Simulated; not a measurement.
**NaCl: response to strain**

NaCl is deformed so: zz strain of -1 %. What stress and forces result, by LAPW, PAW and all-electron datasets made for the crystal?

Computed with an electronic-structure code (DFT PBE, scalar-relativistic, unless a step's input says otherwise).

## Step 1: The structure to begin with

It takes space group Pm-3m (No. 221, cubic). The conventional cell has a = 2.860 Å, b = 2.860 Å, c = 2.860 Å, α = 90.00°, β = 90.00°, γ = 90.00°. Na (site symmetry m-3m) has 8 Cl at 2.48 Å as nearest neighbours. Cl (site symmetry m-3m) has 8 Na at 2.48 Å as nearest neighbours.

As a file:

```
CELL_PARAMETERS angstrom
2.86000 0.00000 0.00000
0.00000 2.86000 0.00000
0.00000 0.00000 2.86000
ATOMIC_POSITIONS crystal
Na 0.00000 0.00000 0.00000
Cl 0.50000 0.50000 0.50000
```

Atoms are numbered in the order of the input: Na1, Cl2.

## Step 2: The deformed structure

Space group Pm-3m before, P4/mmm after.

## Step 3: All-electron LAPW

The input, input.yaml:

```yaml
crystal:
  lattice:
    - [2.86, 0.0, 0.0]
    - [0.0, 2.86, 0.0]
    - [0.0, 0.0, 2.8314]
  atoms:
    - { symbol: Na, position: [0.0, 0.0, 0.0] }
    - { symbol: Cl, position: [0.5, 0.5, 0.5] }
kpoints:
  mp_grid: { grid: [8, 8, 8] }
  band_path:
    path:
      - [0.0, 0.0, 0.0]
      - [0.0, 0.5, 0.0]
      - [0.5, 0.5, 0.0]
      - [0.0, 0.0, 0.0]
      - [0.0, 0.0, 0.5]
      - [0.0, 0.5, 0.5]
      - [0.5, 0.5, 0.5]
      - [0.0, 0.0, 0.5]
      - [0.0, 0.5, 0.0]
    npoints: 5
scf:
  occupations: { method: fermi_dirac, width: 0.02 }
hamiltonian:
  xc: pbe
  pseudopotentials: { kind: all_electron, lapw: { basis_error: 0.00025 } }
output:
  forces: true
  stress: true
  eigenvalues: true
```

Command:

```sh
$ dft run input.yaml --threads 1 --pin off --max-ram 3072MiB --backend cpu --events-out ev --progress --plain --runs-dir out
```

Standard output:

```text
LAPW: plane waves up to 8.213 Å⁻¹, error target 2.5e-4 eV per atom; small_component_spin mean_spin; Na in spheres of 1.257 Å, 9 of its electrons in bands, Dirac shells []; Cl in spheres of 1.211 Å, 15 of its electrons in bands, Dirac shells []
Engine: dft
Pseudopotentials: kind: all_electron
Pseudopotential: Na, LAPW, valence charge 9, Koelling and Harmon's equation, gaussian nucleus
Pseudopotential: Cl, LAPW, valence charge 15, Koelling and Harmon's equation, gaussian nucleus
Functional definition: PBE
  parameter kappa = 0.804
  parameter beta = 0.06672455060314922
  exchange = pbe_x(kappa = kappa, mu = beta*pi^2/3)
  correlation = pbe_c(beta = beta)
Crystal: 2 atoms, lattice volume = 23.160 Å³
Basis set: ecut = 256.97119958726677 eV, 203 PW (Γ), exchange–correlation at level 2
Bands: 16, of which v1, the nominal top of the filled ones, is band 12 counted from 1 (11 counted from 0)
Symmetry: 16 space group operations
Space group: P4/mmm (ITA 123), of the structure as read, at distance tolerance 2.9e-5 Å
k-points: 75 of 512
Non-local potential: Na, projectors of the file, none
Non-local potential: Cl, projectors of the file, none
Initial density: superposition of atomic densities (chi_scale 0.1, normalization cell, long waves kept (reshape's long-wave potential 0.00 eV rms))
Initial wavefunctions: plane waves of lowest kinetic energy (no species holds an atomic orbital)
Functional: x = pbe(κ = 0.804, μ = 0.2195149727645171), c = pbe(β = 0.06672455060314922)
iter 1 solved again at ethr=2.01e-3 eV; its pass at ethr=1.00e-1 eV (dr2=4.82e-1 eV) is discarded
SCF iter   1: F=—  HF=-16979.383912 eV  |F-HF|=—  |Δ(HF+E_count)|=         —  Δρ=3.78e-2  dr2=4.82e-1  ethr=2.01e-3  ⟨swp⟩=2.0  Hψ=8205  notcnv=0
preconditioner: auto → none  [insulator: Δε(μ)=5.189 eV  Ē_g=23.211 eV  σ=0.020 eV  W_gap=1.00  n_scr=6 (ndim 8)  ℏωp=28.9 eV  f_vac=0.000  D(μ)=0.00/eV (n_scr^D=0)  ε∞_Penn≈2.5]
iter 2 solved again at ethr=1.39e-4 eV; its pass at ethr=2.01e-3 eV (dr2=3.33e-2 eV) is discarded
SCF iter   2: F=—  HF=-16979.084441 eV  |F-HF|=—  |Δ(HF+E_count)|=   2.99e-1  Δρ=9.86e-3  dr2=3.33e-2  ethr=1.39e-4  ⟨swp⟩=2.0  Hψ=6390  notcnv=0
SCF iter   3: F=—  HF=-16979.077842 eV  |F-HF|=—  |Δ(HF+E_count)|=         —  Δρ=3.23e-3  dr2=3.28e-3  ethr=1.39e-4  ⟨swp⟩=2.4  Hψ=3631  notcnv=0
the basis was enlarged: its passes take 2.3 MiB over the memory plan, 1 of 1 planned eigensolver slots
SCF iter   4: F=—  HF=-16979.078240 eV  |F-HF|=—  |Δ(HF+E_count)|=   3.98e-4  Δρ=4.23e-4  dr2=3.55e-5  ethr=1.37e-5  ⟨swp⟩=2.1  Hψ=3607  notcnv=0
SCF iter   5: F=—  HF=-16979.078257 eV  |F-HF|=—  |Δ(HF+E_count)|=   1.72e-5  Δρ=1.12e-4  dr2=1.42e-6  ethr=1.48e-7  ⟨swp⟩=3.0  Hψ=3442  notcnv=0
SCF iter   6: F=-16979.078257 eV  HF=-16979.078257 eV  |F-HF|=1.22e-7  |Δ(HF+E_count)|=   7.50e-8  Δρ=1.77e-5  dr2=3.64e-8  ethr=5.93e-9  ⟨swp⟩=3.0  Hψ=3779  notcnv=0
SCF 1 converged in 6 iterations: F = -16979.078257 eV  dr2 = 3.64e-8
NSCF: frozen V_eff on 41 k-points
SCF converged after 6 iterations
Free energy (F): -16979.078257 eV
Harris-Foulkes:  -16979.078257 eV  (|F-HF|=1.22e-7)
Internal energy: -16979.078257 eV  (E = F + TS)
E sigma→0 (E₀):  -16979.078257 eV
Fermi energy:    13.075846 eV
--- Per-component energies (eV) ---
  E_band       = -1622.336864
  E_kinetic    = 17075.237948
  E_xc         = -1165.590801
  E_electrostatic = -32888.725403  (all electrons and nuclei)
  E_smearing   = -0.000000  (= −TS)
  E_closure    = 0.000000  (closes the sum)
  E_atoms      = -16974.996915  (free atoms, spherical and without spin; not in F)
  Σ components = -16979.078257   (vs F -16979.078257, Δ=0.00e0)
  Basis errors (estimates in eV, not in F): energy 8.5e-5 per atom: plane waves 7.7e-5 (5.9e-5 summed), levels above the bands 2.4e-247, relativity 2.1e-9, radial functions 8.5e-6, core shells 2.4e-13; eigenvalues (radial functions only) 1.2e-5; not estimated: angular momenta, meshes, grids; target (lapw.basis_error) 2.5e-4; muffin-tin radii Na 1.257 Å, Cl 1.211 Å
--- Forces (eV/Å), atoms counted from 1 ---
  atom   1  Na     0.00000000     0.00000000     0.00000000
  atom   2  Cl     0.00000000     0.00000000     0.00000000
  max |Σ_I F_I| component: 9.86e-32 eV/Å
--- Stress (GPa, compression-positive) ---
       66.629570       0.000000       0.000000
        0.000000      66.629570       0.000000
        0.000000       0.000000      69.331475
  P = ⅓ Tr σ = 67.5302 GPa (675.302 kbar)
--- Band table (eV; the first three rows and the last of 75) ---
  k-point 0: bands = ["-234.1279", "-173.0092", "-173.0092", "-173.0058", "-40.0636", "-11.9120", "-11.9120", "-11.9038", "-6.1640", "9.5411", "9.5411", "9.7243", "17.3463", "17.4533", "18.4163", "27.8250"]
  k-point 1: bands = ["-234.1279", "-173.0092", "-173.0092", "-173.0058", "-40.0597", "-11.9763", "-11.9062", "-11.9062", "-5.9528", "8.5139", "9.6096", "9.6096", "17.5925", "18.0711", "19.6330", "26.9252"]
  k-point 2: bands = ["-234.1279", "-173.0092", "-173.0092", "-173.0058", "-40.0500", "-12.1423", "-11.8922", "-11.8922", "-5.4027", "6.3577", "9.7829", "9.7829", "18.2996", "18.8411", "22.5879", "25.0941"]
  k-point 74: bands = ["-234.1279", "-173.0093", "-173.0093", "-173.0058", "-39.9926", "-12.1056", "-12.0899", "-12.0899", "-2.5076", "5.9776", "6.0597", "6.0597", "17.0914", "17.0914", "17.1528", "28.1674"]
```

Run time: 5.3 s. Hardware: 1 thread of Intel Xeon 6975P-C (Granite Rapids), shared host; peak memory 0.34 GiB.

Read from it: pressure 67.53 GPa; gap 4.24 eV, direct at M.

## Step 4: Frozen-core PAW

The input, input.yaml:

```yaml
crystal:
  lattice:
    - [2.86, 0.0, 0.0]
    - [0.0, 2.86, 0.0]
    - [0.0, 0.0, 2.8314]
  atoms:
    - { symbol: Na, position: [0.0, 0.0, 0.0] }
    - { symbol: Cl, position: [0.5, 0.5, 0.5] }
kpoints:
  mp_grid: { grid: [8, 8, 8] }
scf:
  occupations: { method: fermi_dirac, width: 0.02 }
hamiltonian:
  xc: pbe
  pseudopotentials: { kind: paw }
output:
  forces: true
  stress: true
  eigenvalues: true
  efg: { contact_densities: true }
  write_density: true
  write_potential: true
  elf: true
  volumetric_format: npy
```

Command:

```sh
$ dft run input.yaml --threads 1 --pin off --max-ram 3072MiB --backend cpu --events-out ev --progress --plain --runs-dir out
```

Standard output:

```text
[... 1 set-up line as earlier in the session ...]
Pseudopotentials: kind: paw
Pseudopotential: Na, paw, valence charge 9, recommended cutoff 420 eV (normal)
Pseudopotential: Cl, paw, valence charge 7, recommended cutoff 420 eV (normal)
[... 5 set-up lines as earlier in the session ...]
Crystal: 2 atoms, lattice volume = 23.160 Å³
Basis set: ecut = 420 eV, 461 PW (Γ), exchange–correlation on 40×40×40 points (8 copies of the dense FFT grid, shifted against one another)
Bands: 12, of which v1, the nominal top of the filled ones, is band 8 counted from 1 (7 counted from 0)
[... 2 set-up lines as earlier in the session ...]
k-points: 75 of 512
Non-local potential: Na, projectors of the file, l = 0: 3, l = 1: 2, l = 2: 1
Non-local potential: Cl, projectors of the file, l = 0: 2, l = 1: 2, l = 2: 2
PAW form: soft (Blöchl's): semilocal exchange-correlation on the pseudo side does not see the compensation charge
PAW one-centre angular grid: Na, 110 points (default); XC on 64 Gauss nodes
PAW one-centre angular grid: Cl, 110 points (default); XC on 64 Gauss nodes
Initial density: superposition of atomic densities (neutral atoms: chi_scale 0, normalization atom), corrected by the library's trained network
Initial wavefunctions: pseudopotential atomic-orbital guess
[... 1 set-up line as earlier in the session ...]
SCF iter   1: F=—  HF=-2566.887938 eV  |F-HF|=—  |Δ(HF+E_count)|=         —  Δρ=9.44e-4  dr2=1.37e-4  ethr=1.77e-3  ⟨swp⟩=6.8  Hψ=5735  notcnv=0
preconditioner: auto → none  [insulator: Δε(μ)=4.245 eV  Ē_g=23.633 eV  σ=0.020 eV  W_gap=1.00  n_scr=6 (ndim 8)  ℏωp=28.9 eV  f_vac=0.000  D(μ)=0.00/eV (n_scr^D=0)  ε∞_Penn≈2.5]
SCF iter   2: F=—  HF=-2566.886937 eV  |F-HF|=—  |Δ(HF+E_count)|=   1.00e-3  Δρ=8.61e-4  dr2=1.23e-4  ethr=8.58e-7  ⟨swp⟩=2.5  Hψ=2253  notcnv=0
SCF iter   3: F=—  HF=-2566.886833 eV  |F-HF|=—  |Δ(HF+E_count)|=   1.03e-4  Δρ=4.33e-4  dr2=2.83e-5  ethr=7.71e-7  ⟨swp⟩=2.1  Hψ=1468  notcnv=0
SCF iter   4: F=—  HF=-2566.886738 eV  |F-HF|=—  |Δ(HF+E_count)|=   9.59e-5  Δρ=1.46e-4  dr2=4.15e-6  ethr=1.77e-7  ⟨swp⟩=2.0  Hψ=1500  notcnv=0
SCF iter   5: F=—  HF=-2566.886736 eV  |F-HF|=—  |Δ(HF+E_count)|=   1.67e-6  Δρ=5.91e-5  dr2=6.40e-7  ethr=2.59e-8  ⟨swp⟩=2.7  Hψ=1363  notcnv=0
SCF iter   6: F=-2566.886736 eV  HF=-2566.886736 eV  |F-HF|=4.14e-8  |Δ(HF+E_count)|=   2.87e-7  Δρ=1.60e-5  dr2=5.57e-8  ethr=6.25e-10  ⟨swp⟩=5.2  Hψ=5067  notcnv=0
SCF 1 converged in 6 iterations: F = -2566.886736 eV  dr2 = 5.57e-8
SCF converged after 6 iterations
Free energy (F): -2566.886736 eV
Harris-Foulkes:  -2566.886736 eV  (|F-HF|=4.14e-8)
Internal energy: -2566.886736 eV  (E = F + TS)
E sigma→0 (E₀):  -2566.886736 eV
Fermi energy:    12.702681 eV
--- Per-component energies (eV) ---
  E_band       = -121.818743
  E_kinetic    = 296.147115
  E_local      = -1147.075621  (includes V_loc(G=0)·N_el)
  E_nonlocal   = 145.760470
  E_hartree    = 399.696247
  E_xc         = -151.915483
  E_vxc        = -179.980500  (∫ρ·V_xc dr)
  E_paw        = -922.615935  (= ΣΔE_a)
  E_vpaw       = -36.058672  (= ΣTr[D̂ρ^β])
  E_aug_tail   = 0.000090  (compensation charges beyond the density's cutoff)
  E_ewald      = -1186.883619
  E_smearing   = -0.000000  (= −TS)
  E_closure    = -0.000000  (closes the sum)
  Σ components = -2566.886736   (vs F -2566.886736, Δ=0.00e0)
--- Forces (eV/Å), atoms counted from 1 ---
  atom   1  Na    -0.00000000     0.00000000     0.00000000
  atom   2  Cl     0.00000000     0.00000000     0.00000000
  max |Σ_I F_I| component: 1.18e-29 eV/Å
--- Stress (GPa, compression-positive) ---
       66.607870       0.000000       0.000000
        0.000000      66.607870       0.000000
        0.000000       0.000000      69.309050
  P = ⅓ Tr σ = 67.5083 GPa (675.083 kbar)
--- PAW observables at the nuclei: V_zz in 10²¹ V/m², potentials from the cell's mean, atoms counted from 1 ---
  atom   1  Na V_zz =    +0.067620   η = 0.0000   by run symmetry: allowed
            electrostatic potential = -983.354021 V   contact ρ = 5905.692644 e/Å³
  atom   2  Cl V_zz =    -0.589746   η = 0.0000   by run symmetry: allowed
            electrostatic potential = -1781.132012 V   contact ρ = 24092.553830 e/Å³
--- Band table (eV; the first three rows and the last of 75) ---
  k-point 0: bands = ["-40.4167", "-12.2622", "-12.2622", "-12.2542", "-6.5347", "9.1676", "9.1676", "9.3508", "16.9713", "17.0783", "18.0480", "27.4455"]
  k-point 1: bands = ["-40.4127", "-12.3270", "-12.2564", "-12.2564", "-6.3232", "8.1407", "9.2362", "9.2362", "17.2171", "17.6983", "19.2622", "26.5464"]
  k-point 2: bands = ["-40.4030", "-12.4936", "-12.2424", "-12.2424", "-5.7722", "5.9848", "9.4099", "9.4099", "17.9227", "18.4695", "22.2160", "24.7153"]
  k-point 74: bands = ["-40.3456", "-12.4564", "-12.4405", "-12.4405", "-2.8770", "5.6045", "5.6865", "5.6865", "16.7175", "16.7175", "16.7789", "27.7837"]
```

It took 1.5 s on 1 thread of Intel Xeon 6975P-C (Granite Rapids), shared host; peak memory 0.35 GiB.

In short: pressure 67.51 GPa; gap on the k mesh 4.24 eV; Vzz Na1 0.07 (η = 0.00), Cl2 -0.59 (η = 0.00) (10²¹ V/m²).

Density in a lattice plane of the grid's cell (edges 2.86 and 2.83 Å, at 0.000 of the third edge), which holds Na.

Ten even steps from ' ' (0.05 e/Å³) to '@' (20.78 e/Å³):
```
%%##**==::                              ::==**##
**++==--..                              ..--==++
----::..                                  ..::--
....                                          ..
                                                
                                                
                                                
                                                
                                                
                                                
                                                
                                                
                                                
                                                
                                                
....                                          ..
----::..                                  ..::--
**++==--..                              ..--==++
%%##**==::                              ::==**##
@@@@##++::..                          ..::++##@@
```
Columns run along the first of these edges and rows up along the second, over one cell in 24 and 20 even steps from the bottom left corner. Atoms in the plane (fractional): Na at (0.00, 0.00).

ELF in the same plane.

Values, 12 rows by 12 columns:
```
0.33 0.47 0.57 0.34 0.03 0.02 0.02 0.02 0.03 0.34 0.57 0.47
0.57 0.57 0.45 0.16 0.02 0.04 0.05 0.04 0.02 0.16 0.45 0.57
0.44 0.35 0.16 0.04 0.04 0.07 0.08 0.07 0.04 0.04 0.16 0.35
0.06 0.03 0.02 0.04 0.08 0.10 0.10 0.10 0.08 0.04 0.02 0.03
0.01 0.02 0.04 0.07 0.10 0.11 0.11 0.11 0.10 0.07 0.04 0.02
0.01 0.02 0.05 0.08 0.10 0.11 0.11 0.11 0.10 0.08 0.05 0.02
0.01 0.02 0.04 0.07 0.10 0.11 0.11 0.11 0.10 0.07 0.04 0.02
0.06 0.03 0.02 0.04 0.08 0.10 0.10 0.10 0.08 0.04 0.02 0.03
0.44 0.35 0.16 0.04 0.04 0.07 0.08 0.07 0.04 0.04 0.16 0.35
0.57 0.57 0.45 0.16 0.02 0.04 0.05 0.04 0.02 0.16 0.45 0.57
0.33 0.47 0.57 0.34 0.03 0.02 0.02 0.02 0.03 0.34 0.57 0.47
0.14 0.33 0.57 0.42 0.05 0.01 0.02 0.01 0.05 0.42 0.57 0.33
```
Columns run along the first of these edges and rows up along the second, over one cell in 12 and 12 even steps from the bottom left corner. Atoms in the plane (fractional): Na at (0.00, 0.00).

Both are smooth fields of the valence electrons: close to the nuclei they are not physical.

Outside the cores ELF peaks at 0.87 in the shell around Cl, 0.8 Å from Cl.

[end of part 1 of 2]
